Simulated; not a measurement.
# CaSb2: a trial structure relaxed, part 2 of 2

Aim: relax a trial structure of CaSb2 and see where it ends.

DFT PBE, scalar-relativistic, plane waves, PAW. The steps go on from the part before.

### Step 4. Relaxation on the finer mesh

The end of the coarse run is made exact in the group found at a tolerance of 0.06 Å and reduced to its primitive cell.

Input file input.yaml:

```yaml
crystal:
  lattice:
    - [3.1970462884, 0.0, 0.0]
    - [0.0, 4.6919938267, 0.0]
    - [0.0, 0.0, 6.4668848282]
  atoms:
    - { symbol: Ca, position: [0.5, 0.5, 0.0] }
    - { symbol: Sb, position: [0.0, 0.0, 0.7347691077] }
    - { symbol: Sb, position: [0.0, 0.0, 0.2652308923] }
basis:
  ecutwfc: 420
kpoints:
  mp_grid: { grid: [14, 10, 8] }
hamiltonian:
  xc: pbe
scf:
  occupations: { method: gaussian, width: 0.1 }
output:
  forces: true
  stress: true
  eigenvalues: true
relax:
  adjacent_minimum: "off"
  f_tol: 0.01
  max_steps: 80
  cell: { stress_tol: 0.05 }
```

Launch:

```
> dft run input.yaml --threads 1 --pin off --max-ram 2048MiB --backend cpu --events-out ev --progress --plain --runs-dir out
```

The program printed:

```text
Warning: RAYON_NUM_THREADS=1 ignored (pool sized by the plan → 1); use --threads N
Engine: dft, x86_64-unknown-linux-gnu
Pseudopotentials: kind: paw
Pseudopotential: Ca, paw, valence charge 10, recommended cutoff 420 eV (normal), Ca.paw
Pseudopotential: Sb, paw, valence charge 15, recommended cutoff 420 eV (normal), Sb.paw
Functional definition: PBE
  parameter kappa = 0.804
  parameter beta = 0.06672455060314922
  exchange = pbe_x(kappa = kappa, mu = beta*pi^2/3)
  correlation = pbe_c(beta = beta)
Crystal: 3 atoms, lattice volume = 97.007 Å³
Basis set: ecut = 420 eV, 1897 PW (Γ), exchange–correlation on 48×64×90 points (8 copies of the dense FFT grid, shifted against one another)
Bands: 24, of which v1, the nominal top of the filled ones, is band 20 counted from 1 (19 counted from 0)
Symmetry: 8 space group operations
Space group: Pmmm (ITA 47), of the structure as read, at distance tolerance 4.6e-5 Å
k-points: 240 of 1120
Non-local potential: Ca, projectors of the file, l = 0: 3, l = 1: 2, l = 2: 2
Non-local potential: Sb, projectors of the file, l = 0: 2, l = 1: 2, l = 2: 2, l = 3: 2
PAW form: soft (Blöchl's): semilocal exchange-correlation on the pseudo side does not see the compensation charge
PAW one-centre angular grid: Ca, 110 points (default); XC on 64 Gauss nodes
PAW one-centre angular grid: Sb, 590 points (default); XC on 64 Gauss nodes
Initial density: superposition of atomic densities (neutral atoms: chi_scale 0, normalization atom), corrected by the library's trained network
Initial wavefunctions: pseudopotential atomic-orbital guess
Functional: x = pbe(κ = 0.804, μ = 0.2195149727645171), c = pbe(β = 0.06672455060314922)
SCF iter   1: F=—  HF=-14787.229508 eV  |F-HF|=—  |Δ(HF+E_count)|=         —  Δρ=2.86e-3  dr2=1.77e-2  ethr=1.77e-3  ⟨swp⟩=7.9  Hψ=30087  notcnv=0
preconditioner: auto → LDOS  [metal: Δε(μ)=0.028 eV  Ē_g=6.648 eV  σ=0.100 eV  W_gap=0.16  n_scr=16 (ndim 8)  ℏωp=13.1 eV  f_vac=0.073  D(μ)=1.22/eV (n_scr^D=4)  β→1.0]
SCF iter   2: F=—  HF=-14787.223977 eV  |F-HF|=—  |Δ(HF+E_count)|=   5.53e-3  Δρ=9.58e-4  dr2=1.30e-3  ethr=4.42e-5  ⟨swp⟩=2.0  Hψ=9219  notcnv=0  defer=3
SCF iter   3: F=—  HF=-14787.223870 eV  |F-HF|=—  |Δ(HF+E_count)|=   1.07e-4  Δρ=3.16e-4  dr2=1.61e-4  ethr=3.24e-6  ⟨swp⟩=2.0  Hψ=10273  notcnv=0  defer=3
SCF iter   4: F=—  HF=-14787.223835 eV  |F-HF|=—  |Δ(HF+E_count)|=   3.44e-5  Δρ=8.94e-5  dr2=1.11e-5  ethr=4.03e-7  ⟨swp⟩=2.0  Hψ=10272  notcnv=0  defer=3
SCF iter   5: F=—  HF=-14787.223812 eV  |F-HF|=—  |Δ(HF+E_count)|=   2.33e-5  Δρ=2.54e-5  dr2=7.08e-7  ethr=2.78e-8  ⟨swp⟩=2.0  Hψ=9671  notcnv=0  defer=3
SCF iter   6: F=-14787.223812 eV  HF=-14787.223812 eV  |F-HF|=1.40e-8  |Δ(HF+E_count)|=   1.16e-7  Δρ=5.24e-6  dr2=3.80e-8  ethr=2.50e-10  ⟨swp⟩=7.4  Hψ=28808  notcnv=0
SCF 1 converged in 6 iterations: F = -14787.223812 eV  dr2 = 3.80e-8
relax step   1: F+E_penalty+E_count = -14787.22381222 eV  Δ(F+E_penalty+E_count) = +0.000e0 eV  max|allowed force component| = 9.278e-3 eV/Å  Δτ_max = 0.0000 Å  P = -0.103 GPa  Ω = 97.007 Å³  (6 SCF iters, dr2 threshold 1.00e-7 eV, accepted)
Crystal: 3 atoms, lattice volume = 96.076 Å³
Basis set: ecut = 420 eV, 1881 PW (Γ), exchange–correlation on 48×64×90 points (8 copies of the dense FFT grid, shifted against one another)
Initial density: handed on by an earlier stage of this run
Initial wavefunctions: those handed on with the density
iter 1 solved again at ethr=7.37e-6 eV; its pass at ethr=3.10e-3 eV (dr2=2.95e-3 eV) is discarded
SCF iter   1: F=—  HF=-14787.307148 eV  |F-HF|=—  |Δ(HF+E_count)|=         —  Δρ=1.91e-3  dr2=3.02e-3  ethr=7.37e-6  ⟨swp⟩=2.0  Hψ=39932  notcnv=0
preconditioner: auto → LDOS  [metal: Δε(μ)=0.022 eV  Ē_g=6.686 eV  σ=0.100 eV  W_gap=0.12  n_scr=20 (ndim 8)  ℏωp=13.1 eV  f_vac=0.065  D(μ)=0.84/eV (n_scr^D=2)  β→1.0]
SCF iter   2: F=—  HF=-14787.307528 eV  |F-HF|=—  |Δ(HF+E_count)|=   3.79e-4  Δρ=5.08e-4  dr2=4.75e-4  ethr=7.37e-6  ⟨swp⟩=2.0  Hψ=10572  notcnv=0
SCF iter   3: F=—  HF=-14787.307482 eV  |F-HF|=—  |Δ(HF+E_count)|=   4.61e-5  Δρ=3.14e-4  dr2=2.65e-4  ethr=1.19e-6  ⟨swp⟩=2.0  Hψ=10450  notcnv=0
SCF iter   4: F=—  HF=-14787.307411 eV  |F-HF|=—  |Δ(HF+E_count)|=   7.08e-5  Δρ=8.23e-5  dr2=1.54e-5  ethr=6.63e-7  ⟨swp⟩=3.0  Hψ=9824  notcnv=0
SCF iter   5: F=—  HF=-14787.307408 eV  |F-HF|=—  |Δ(HF+E_count)|=   2.73e-6  Δρ=1.88e-5  dr2=7.42e-7  ethr=3.85e-8  ⟨swp⟩=3.0  Hψ=10685  notcnv=0
SCF iter   6: F=-14787.307408 eV  HF=-14787.307408 eV  |F-HF|=7.93e-9  |Δ(HF+E_count)|=   1.09e-7  Δρ=2.26e-6  dr2=1.32e-8  ethr=7.50e-10  ⟨swp⟩=7.1  Hψ=26064  notcnv=0
the search or the solves at the SCF's close seem to have found levels that the self-consistency loop had missed (the run counts 2). By its estimate they hold under 1e-12 electrons; where the run keeps them, the occupations were computed again with them
SCF 2 converged in 6 iterations: F = -14787.307408 eV  dr2 = 1.32e-8
relax step   2: F+E_penalty+E_count = -14787.30740795 eV  Δ(F+E_penalty+E_count) = -8.360e-2 eV  max|allowed force component| = 7.892e-2 eV/Å  Δτ_max = 0.0066 Å  P = +0.486 GPa  Ω = 96.076 Å³  energy of the carried Pulay correction = +1.214e-4 eV  (6 SCF iters, dr2 threshold 3.00e-7 eV, accepted)
Crystal: 3 atoms, lattice volume = 97.158 Å³
Basis set: ecut = 420 eV, 1905 PW (Γ), exchange–correlation on 48×64×90 points (8 copies of the dense FFT grid, shifted against one another)
iter 1 solved again at ethr=3.71e-6 eV; its pass at ethr=3.10e-3 eV (dr2=1.49e-3 eV) is discarded
SCF iter   1: F=—  HF=-14787.313091 eV  |F-HF|=—  |Δ(HF+E_count)|=         —  Δρ=7.16e-4  dr2=1.51e-3  ethr=3.71e-6  ⟨swp⟩=1.9  Hψ=37681  notcnv=0
preconditioner: auto → LDOS  [metal: Δε(μ)=0.008 eV  Ē_g=6.657 eV  σ=0.100 eV  W_gap=0.05  n_scr=20 (ndim 8)  ℏωp=13.0 eV  f_vac=0.073  D(μ)=0.81/eV (n_scr^D=2)  β→1.0]
SCF iter   2: F=—  HF=-14787.313303 eV  |F-HF|=—  |Δ(HF+E_count)|=   2.12e-4  Δρ=6.86e-4  dr2=1.90e-3  ethr=3.71e-6  ⟨swp⟩=2.1  Hψ=10393  notcnv=0
SCF iter   3: F=—  HF=-14787.312861 eV  |F-HF|=—  |Δ(HF+E_count)|=   4.42e-4  Δρ=1.36e-4  dr2=3.89e-5  ethr=3.71e-6  ⟨swp⟩=2.0  Hψ=10327  notcnv=0
SCF iter   4: F=—  HF=-14787.312842 eV  |F-HF|=—  |Δ(HF+E_count)|=   1.97e-5  Δρ=3.21e-5  dr2=1.11e-6  ethr=9.74e-8  ⟨swp⟩=2.0  Hψ=10326  notcnv=0
SCF iter   5: F=-14787.312842 eV  HF=-14787.312842 eV  |F-HF|=2.62e-8  |Δ(HF+E_count)|=   2.29e-7  Δρ=6.08e-6  dr2=4.89e-8  ethr=7.50e-10  ⟨swp⟩=7.1  Hψ=26632  notcnv=0
SCF 3 converged in 5 iterations: F = -14787.312842 eV  dr2 = 4.89e-8
relax step   3: F+E_penalty+E_count = -14787.31284181 eV  Δ(F+E_penalty+E_count) = -5.434e-3 eV  max|allowed force component| = 1.693e-2 eV/Å  Δτ_max = 0.0043 Å  P = -0.111 GPa  Ω = 97.158 Å³  energy of the carried Pulay correction = -2.623e-5 eV  (5 SCF iters, dr2 threshold 3.00e-7 eV, accepted)
Crystal: 3 atoms, lattice volume = 97.269 Å³
iter 1 solved again at ethr=3.67e-7 eV; its pass at ethr=3.10e-3 eV (dr2=1.47e-4 eV) is discarded
SCF iter   1: F=—  HF=-14787.313304 eV  |F-HF|=—  |Δ(HF+E_count)|=         —  Δρ=3.09e-4  dr2=1.60e-4  ethr=3.67e-7  ⟨swp⟩=3.0  Hψ=34412  notcnv=0
preconditioner: auto → LDOS  [metal: Δε(μ)=0.008 eV  Ē_g=6.649 eV  σ=0.100 eV  W_gap=0.04  n_scr=20 (ndim 8)  ℏωp=13.0 eV  f_vac=0.072  D(μ)=0.82/eV (n_scr^D=2)  β→1.0]
SCF iter   2: F=—  HF=-14787.313325 eV  |F-HF|=—  |Δ(HF+E_count)|=   2.10e-5  Δρ=2.60e-4  dr2=2.46e-4  ethr=3.67e-7  ⟨swp⟩=2.3  Hψ=10453  notcnv=0
SCF iter   3: F=—  HF=-14787.313267 eV  |F-HF|=—  |Δ(HF+E_count)|=   5.77e-5  Δρ=6.21e-5  dr2=8.32e-6  ethr=3.67e-7  ⟨swp⟩=2.0  Hψ=10340  notcnv=0
SCF iter   4: F=-14787.313265 eV  HF=-14787.313265 eV  |F-HF|=1.42e-7  |Δ(HF+E_count)|=   2.07e-6  Δρ=9.62e-6  dr2=1.58e-7  ethr=7.50e-10  ⟨swp⟩=5.1  Hψ=28246  notcnv=0
the search or the solves at the SCF's close seem to have found levels that the self-consistency loop had missed (the run counts 1). By its estimate they hold under 1e-12 electrons; where the run keeps them, the occupations were computed again with them
SCF 4 converged in 4 iterations: F = -14787.313265 eV  dr2 = 1.58e-7
relax step   4: F+E_penalty+E_count = -14787.31326490 eV  Δ(F+E_penalty+E_count) = -4.231e-4 eV  max|allowed force component| = 1.015e-2 eV/Å  Δτ_max = 0.0056 Å  P = -0.101 GPa  Ω = 97.269 Å³  energy of the carried Pulay correction = -3.828e-5 eV  (4 SCF iters, dr2 threshold 3.00e-7 eV, accepted)
Crystal: 3 atoms, lattice volume = 97.073 Å³
iter 1 solved again at ethr=1.95e-7 eV; its pass at ethr=3.10e-3 eV (dr2=7.82e-5 eV) is discarded
SCF iter   1: F=—  HF=-14787.313417 eV  |F-HF|=—  |Δ(HF+E_count)|=         —  Δρ=1.36e-4  dr2=8.49e-5  ethr=1.95e-7  ⟨swp⟩=2.1  Hψ=32010  notcnv=0
preconditioner: auto → LDOS  [metal: Δε(μ)=0.005 eV  Ē_g=6.650 eV  σ=0.100 eV  W_gap=0.03  n_scr=20 (ndim 8)  ℏωp=13.1 eV  f_vac=0.073  D(μ)=0.82/eV (n_scr^D=2)  β→1.0]
SCF iter   2: F=—  HF=-14787.313403 eV  |F-HF|=—  |Δ(HF+E_count)|=   1.33e-5  Δρ=1.36e-4  dr2=8.07e-5  ethr=1.95e-7  ⟨swp⟩=3.1  Hψ=12120  notcnv=0
SCF iter   3: F=—  HF=-14787.313383 eV  |F-HF|=—  |Δ(HF+E_count)|=   2.04e-5  Δρ=2.76e-5  dr2=1.58e-6  ethr=1.95e-7  ⟨swp⟩=3.0  Hψ=10304  notcnv=0
SCF iter   4: F=—  HF=-14787.313379 eV  |F-HF|=—  |Δ(HF+E_count)|=   3.67e-6  Δρ=4.95e-6  dr2=2.30e-8  ethr=8.49e-11  ⟨swp⟩=5.2  Hψ=31614  notcnv=0
SCF iter   5: F=-14787.313379 eV  HF=-14787.313379 eV  |F-HF|=9.48e-10  |Δ(HF+E_count)|=   1.51e-8  Δρ=1.19e-6  dr2=1.50e-9  ethr=5.74e-11  ⟨swp⟩=2.8  Hψ=19717  notcnv=0
SCF 5 converged in 5 iterations: F = -14787.313379 eV  dr2 = 1.50e-9
relax step   5: F+E_penalty+E_count = -14787.31337936 eV  Δ(F+E_penalty+E_count) = -1.145e-4 eV  max|allowed force component| = 6.863e-4 eV/Å  Δτ_max = 0.0013 Å  P = -0.016 GPa  Ω = 97.073 Å³  energy of the carried Pulay correction = -1.243e-5 eV  (5 SCF iters, dr2 threshold 3.40e-8 eV, accepted)
Initial wavefunctions: pseudopotential atomic-orbital guess (no wavefunctions were taken with the density)
iter 1 solved again at ethr=7.72e-7 eV; its pass at ethr=3.10e-3 eV (dr2=3.09e-4 eV) is discarded
SCF iter   1: F=—  HF=-14787.313353 eV  |F-HF|=—  |Δ(HF+E_count)|=         —  Δρ=3.56e-5  dr2=1.37e-7  ethr=7.72e-7  ⟨swp⟩=3.0  Hψ=43863  notcnv=0
eigensolver tolerance schedule: the retry pair's looser diagonalisation over-reported the residual by 2244.01 of it (diagonalisation noise at 1.27 of the residual, at the tolerance the schedule requests for it); recorded, not acted on — ethr = c·dr2/N_el stays at c = 1.0e-1
preconditioner: auto → LDOS  [metal: Δε(μ)=0.007 eV  Ē_g=6.653 eV  σ=0.100 eV  W_gap=0.04  n_scr=20 (ndim 8)  ℏωp=13.1 eV  f_vac=0.073  D(μ)=0.82/eV (n_scr^D=2)  β→1.0]
SCF iter   2: F=—  HF=-14787.313339 eV  |F-HF|=—  |Δ(HF+E_count)|=   1.44e-5  Δρ=2.05e-6  dr2=2.63e-9  ethr=3.44e-10  ⟨swp⟩=2.7  Hψ=11040  notcnv=0
SCF iter   3: F=—  HF=-14787.313339 eV  |F-HF|=—  |Δ(HF+E_count)|=  6.11e-10  Δρ=9.37e-7  dr2=1.14e-9  ethr=6.57e-12  ⟨swp⟩=2.0  Hψ=10340  notcnv=0
SCF iter   4: F=—  HF=-14787.313339 eV  |F-HF|=—  |Δ(HF+E_count)|=  4.22e-10  Δρ=2.41e-7  dr2=1.21e-10  ethr=2.86e-12  ⟨swp⟩=2.0  Hψ=10324  notcnv=0
SCF iter   5: F=-14787.313339 eV  HF=-14787.313339 eV  |F-HF|=3.64e-12  |Δ(HF+E_count)|=  4.00e-11  Δρ=4.63e-8  dr2=2.46e-12  ethr=1.00e-12  ⟨swp⟩=7.2  Hψ=30321  notcnv=0
SCF 6 converged in 5 iterations: F = -14787.313339 eV  dr2 = 2.46e-12
relax step   6: F+E_penalty+E_count = -14787.31333904 eV  Δ(F+E_penalty+E_count) = +4.032e-5 eV  max|allowed force component| = 7.007e-4 eV/Å  Δτ_max = 0.0000 Å  P = -0.017 GPa  Ω = 97.073 Å³  stress off target by 3.21e-2 GPa  SCF on the basis re-selected at this cell (its energy is not comparable with the rows above)  (5 SCF iters)
basis re-selected at this cell: Δ(F+E_penalty+E_count) = +4.032e-5 eV, ΔP = -0.002 GPa vs the last step (what re-selecting the basis moved, of the pressure what is left beyond the Pulay correction that the steps carried, after the strain that the cell walked since its last selection, with what the two solves' SCF thresholds leave and, on support functions, any second-order correction that the steps lacked; it is no measure of the basis error at this ecutwfc). This SCF's stress stands 3.21e-2 GPa from its target on what of the cell is left free (relax.cell.stress_tol is 5.00e-2 GPa) and its largest allowed force component is 7.01e-4 eV/Å (relax.f_tol is 1.00e-2 eV/Å): within both
SCF converged after 5 iterations
Free energy (F): -14787.313339 eV
Harris-Foulkes:  -14787.313339 eV  (|F-HF|=3.64e-12)
Internal energy: -14787.309257 eV  (E = F + TS)
E sigma→0 (E₀):  -14787.311298 eV
Entropy (-TS):   -0.004082 eV (-1.361 meV/atom)
Fermi energy:    7.800667 eV
--- Per-component energies (eV) ---
  E_band       = -524.956628
  E_kinetic    = 692.367289
  E_local      = -4350.434345  (includes V_loc(G=0)·N_el)
  E_nonlocal   = 788.369824
  E_hartree    = 1881.741761
  E_xc         = -414.235334
  E_vxc        = -363.873755  (∫ρ·V_xc dr)
  E_paw        = -10009.818450  (= ΣΔE_a)
  E_vpaw       = -1054.869122  (= ΣTr[D̂ρ^β])
  E_aug_tail   = -0.000009  (compensation charges beyond the density's cutoff)
  E_ewald      = -3375.299993
  E_smearing   = -0.004082  (= −TS)
  E_closure    = -0.000000  (closes the sum)
  Σ components = -14787.313339   (vs F -14787.313339, Δ=0.00e0)
--- Forces (eV/Å), atoms counted from 1 ---
  atom   1  Ca    -0.00000000     0.00000000     0.00000000
  atom   2  Sb     0.00000000     0.00000000     0.00070073
  atom   3  Sb     0.00000000     0.00000000    -0.00070073
  max |Σ_I F_I| component: 6.31e-30 eV/Å
--- Stress (GPa, compression-positive) ---
       -0.032074       0.000000       0.000000
        0.000000      -0.008043       0.000000
        0.000000       0.000000      -0.011427
  P = ⅓ Tr σ = -0.0172 GPa (-0.172 kbar)
--- Band table (eV; the first three rows and the last of 240) ---
  k-point 0: bands = ["-33.2285", "-20.9422", "-20.8579", "-20.8237", "-20.8066", "-20.7601", "-20.7213", "-20.7186", "-20.7136", "-20.7040", "-20.6592", "-14.2508", "-14.2486", "-14.1292", "-3.0475", "-0.3730", "3.1085", "6.0186", "7.2256", "8.3912", "10.2553", "10.5285", "11.4639", "12.2534"]
  k-point 1: bands = ["-33.2285", "-20.9379", "-20.8564", "-20.8262", "-20.8081", "-20.7584", "-20.7202", "-20.7184", "-20.7138", "-20.7058", "-20.6622", "-14.2509", "-14.2486", "-14.1292", "-2.9888", "-0.5968", "3.4572", "6.0474", "7.1824", "8.4153", "10.1875", "10.5584", "11.4637", "11.5106"]
  k-point 2: bands = ["-33.2285", "-20.9260", "-20.8523", "-20.8334", "-20.8122", "-20.7536", "-20.7180", "-20.7173", "-20.7142", "-20.7106", "-20.6699", "-14.2511", "-14.2486", "-14.1292", "-2.8137", "-1.0902", "4.3226", "6.1268", "7.0684", "8.4748", "9.5493", "10.6357", "10.8174", "11.4640"]
  k-point 239: bands = ["-33.1923", "-20.8689", "-20.8531", "-20.8438", "-20.7837", "-20.7424", "-20.7419", "-20.7387", "-20.7184", "-20.6763", "-20.6642", "-14.4813", "-14.2168", "-14.2014", "-0.2614", "-0.0565", "4.2788", "4.6455", "6.2043", "6.7325", "8.4369", "8.7147", "10.1983", "11.0725"]
--- Relaxed structure (5 steps of the walk, 5 accepted, 1 SCFs on fresh bases) ---
  F+E_penalty+E_count = -14787.31333904 eV   max|allowed force component| = 7.007e-4 eV/Å   (the final SCF, on the basis selected at the relaxed cell)
  cell:  # Å, volume = 97.0728 Å³
    - [3.3285732499479184, 0.0, 0.0]
    - [0.0, 4.674732250818868, 0.0]
    - [0.0, 0.0, 6.238533215799827]
  atoms:
    - { symbol: Ca, position: [0.5, 0.5, 0.0] }
    - { symbol: Sb, position: [2.510038134489927e-36, 0.0, 0.7375288156728192] }
    - { symbol: Sb, position: [2.510038134489927e-36, 0.0, 0.26247118432718075] }
```

Run time: 2.8 min. Hardware: 1 thread of AMD EPYC 7R13 (Zen 3), shared host; peak memory 0.72 GiB.

Step by step:

```csv
step,energy from step 1 (eV/cell),largest force component (eV/Å),pressure (GPa),volume (Å³)
1,0.0000,0.0093,-0.10,97.01
2,-0.0836,0.0789,0.49,96.08
3,-0.0890,0.0169,-0.11,97.16
4,-0.0895,0.0102,-0.10,97.27
5,-0.0896,0.0007,-0.02,97.07
6,-0.0895,0.0007,-0.02,97.07
```

Step 1 is the start. Step 6 repeats the geometry before it on a plane-wave basis chosen anew for that cell, so its energy need not be comparable with the rows above.

|  | before | after | change |
| --- | --- | --- | --- |
| a (Å) | 3.197 | 3.329 | +4.1 % |
| b (Å) | 4.692 | 4.675 | -0.4 % |
| c (Å) | 6.467 | 6.239 | -3.5 % |
| volume (Å³/atom) | 32.34 | 32.36 | +0.1 % |
| shortest distance (Å) | 3.036 | 2.964 | -2.4 % |
| space group (0.01 Å) | Pmmm | Pmmm | same |

The run keeps the 8 symmetry operations of the start, so it could not have lowered the symmetry.

### Step 5. Variant: occupations.width 0.001

Input file input.yaml:

```yaml
crystal:
  lattice:
    - [3.3285732499, 0.0, 0.0]
    - [0.0, 4.6747322508, 0.0]
    - [0.0, 0.0, 6.2385332158]
  atoms:
    - { symbol: Ca, position: [0.5, 0.5, 0.0] }
    - { symbol: Sb, position: [0.0, 0.0, 0.7375288157] }
    - { symbol: Sb, position: [0.0, 0.0, 0.2624711843] }
basis:
  ecutwfc: 420
kpoints:
  mp_grid: { grid: [14, 10, 8] }
hamiltonian:
  xc: pbe
scf:
  occupations: { method: gaussian, width: 0.001 }
output:
  forces: true
  eigenvalues: true
  stress: true
```

Launch:

```
> dft run input.yaml --threads 1 --pin off --max-ram 2048MiB --backend cpu --events-out ev --progress --plain --runs-dir out
```

The program printed, cut to the lines that bear on the results:

```text
Warning: RAYON_NUM_THREADS=1 ignored (pool sized by the plan → 1); use --threads N
[...]
Pseudopotentials: kind: paw
Pseudopotential: Ca, paw, valence charge 10, recommended cutoff 420 eV (normal), Ca.paw
Pseudopotential: Sb, paw, valence charge 15, recommended cutoff 420 eV (normal), Sb.paw
Functional definition: PBE
[...]
Crystal: 3 atoms, lattice volume = 97.073 Å³
Basis set: ecut = 420 eV, 1905 PW (Γ), exchange–correlation on 48×64×90 points (8 copies of the dense FFT grid, shifted against one another)
Bands: 24, of which v1, the nominal top of the filled ones, is band 20 counted from 1 (19 counted from 0)
Symmetry: 8 space group operations
Space group: Pmmm (ITA 47), of the structure as read, at distance tolerance 4.6e-5 Å
k-points: 240 of 1120
[...]
SCF iter   1: F=—  HF=-14787.314678 eV  |F-HF|=—  |Δ(HF+E_count)|=         —  Δρ=2.31e-3  dr2=1.11e-2  ethr=1.77e-3  ⟨swp⟩=8.6  Hψ=31228  notcnv=0
[...]
SCF iter   8: F=-14787.311399 eV  HF=-14787.311399 eV  |F-HF|=1.38e-10  |Δ(HF+E_count)|=   1.78e-9  Δρ=2.41e-6  dr2=9.12e-9  ethr=2.50e-10  ⟨swp⟩=6.4  Hψ=22839  notcnv=0
[...]
SCF converged after 8 iterations
Free energy (F): -14787.311399 eV
[...]
E sigma→0 (E₀):  -14787.311399 eV
Entropy (-TS):   -0.000002 eV (-0.001 meV/atom)
Fermi energy:    7.796020 eV
[...]
--- Forces (eV/Å), atoms counted from 1 ---
  atom   1  Ca     0.00000000     0.00000000    -0.00000000
  atom   2  Sb     0.00000000     0.00000000    -0.00056985
  atom   3  Sb    -0.00000000     0.00000000     0.00056985
[...]
--- Stress (GPa, compression-positive) ---
       -0.026071       0.000000      -0.000000
        0.000000      -0.021298      -0.000000
       -0.000000      -0.000000       0.009742
  P = ⅓ Tr σ = -0.0125 GPa (-0.125 kbar)
--- Band table (eV; the first three rows and the last of 240) ---
[... band rows left out ...]
[...]
```

It took 27 s on 1 thread of AMD EPYC 7R13 (Zen 3), shared host; peak memory 0.67 GiB.

| run | ending | energy change | pressure (GPa) | gap (eV) | force (eV/Å) | cycles | time |
| --- | --- | --- | --- | --- | --- | --- | --- |
| step 4 | converged | 0 | 0.0 | 0.00 | 0.00 | - | 2.8 min |
| variant | converged | 0.0 meV/atom (σ→0) | 0.0 | 0.00 | 0.00 | 8 | 27 s |

Changing the smearing hardly moves the energy: 0.0 meV/atom.

### Step 6. Summary of results

What follows sums up all 2 parts. Changes of volume or cell count from the first structure of part 1.

```
                              quantity                                                                      value
symmetry at the end (tolerance 0.05 Å)                                                  space group Pmmm (No. 47)
                     conventional cell  a = 3.329 Å, b = 4.675 Å, c = 6.239 Å, α = 90.00°, β = 90.00°, γ = 90.00°
                                volume                                                              32.36 Å³/atom
              energy over the elements                                                              -0.49 eV/atom
                       gap on the mesh                                                               none (metal)
```

**Reading.** The space group Pmmm (No. 47) is kept, and the volume per atom grows by 31.7 % from the first guess. It lies below the elements, which doesn't yet make it stable: competing phases were not computed in this session. No finished test with a distortion of lower symmetry is shown, so the end may be a saddle point. The runs treat Sb without spin-orbit coupling.
